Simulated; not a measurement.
# SrCo2As2: the cost of one run

Program: an electronic-structure code. These are calculated values, not measurements.

## 1. Starting point

It takes space group I4/mmm (No. 139, tetragonal). Conventional cell: a = 3.982 Å, b = 3.982 Å, c = 11.449 Å, α = 90.00°, β = 90.00°, γ = 90.00°. Around Sr (site symmetry 4/mmm) lie 8 As at 3.29 Å and 8 Co at 3.49 Å. Co (site symmetry -4m2) has 4 As at 2.30 Å as nearest neighbours. As (site symmetry 4mm) is surrounded by 4 Co at 2.30 Å and 4 Sr at 3.29 Å.

As a file:

```cif
data_structure
_symmetry_space_group_name_H-M 'I4/mmm'
_symmetry_Int_Tables_number 139
_cell_length_a 3.9815
_cell_length_b 3.9815
_cell_length_c 11.4487
_cell_angle_alpha 90.000
_cell_angle_beta 90.000
_cell_angle_gamma 90.000
_cell_volume 181.49
loop_
_atom_site_label
_atom_site_type_symbol
_atom_site_symmetry_multiplicity
_atom_site_Wyckoff_symbol
_atom_site_fract_x
_atom_site_fract_y
_atom_site_fract_z
_atom_site_occupancy
Sr1 Sr 2 a 0.00000 0.00000 0.00000 1
Co1 Co 4 d 0.00000 0.50000 0.25000 1
As1 As 4 e 0.00000 0.00000 0.35135 1
```

Starting moments: Co 1.50 μB.

## 2. First run, at the start cell

input.yaml

```yaml
crystal:
  lattice:
    - [-1.9907572976, 1.9907572976, 5.7243631815]
    - [1.9907572976, -1.9907572976, 5.7243631815]
    - [1.9907572976, 1.9907572976, -5.7243631815]
  atoms:
    - { symbol: Sr, position: [0.0, 0.0, 0.0] }
    - { symbol: Co, position: [0.75, 0.25, 0.5], spin: 1.5 }
    - { symbol: Co, position: [0.25, 0.75, 0.5], spin: 1.5 }
    - { symbol: As, position: [0.35135471, 0.35135471, 0.0] }
    - { symbol: As, position: [0.64864529, 0.64864529, 0.0] }
basis:
  ecutwfc: 420
  ecutrho_ratio: 4
kpoints:
  mp_grid: { grid: [8, 8, 8] }
hamiltonian:
  xc: pbe
scf:
  occupations: { method: gaussian, width: 0.05 }
output:
  forces: true
  stress: true
  eigenvalues: true
  populations: true
magnetization:
  spin_polarized: true
relax:
  f_tol: 0.03
  max_steps: 60
  cell: { stress_tol: 0.3 }
```

On the command line:

```
> dft run input.yaml --threads 2 --pin off --max-ram 5120MiB --backend cpu --events-out ev --progress --plain --runs-dir out
```

Q: Estimate wall time and peak memory on 2 threads of Intel Xeon 6975P-C (Granite Rapids), shared host.

About 39 s, with a peak of 0.73 GiB.
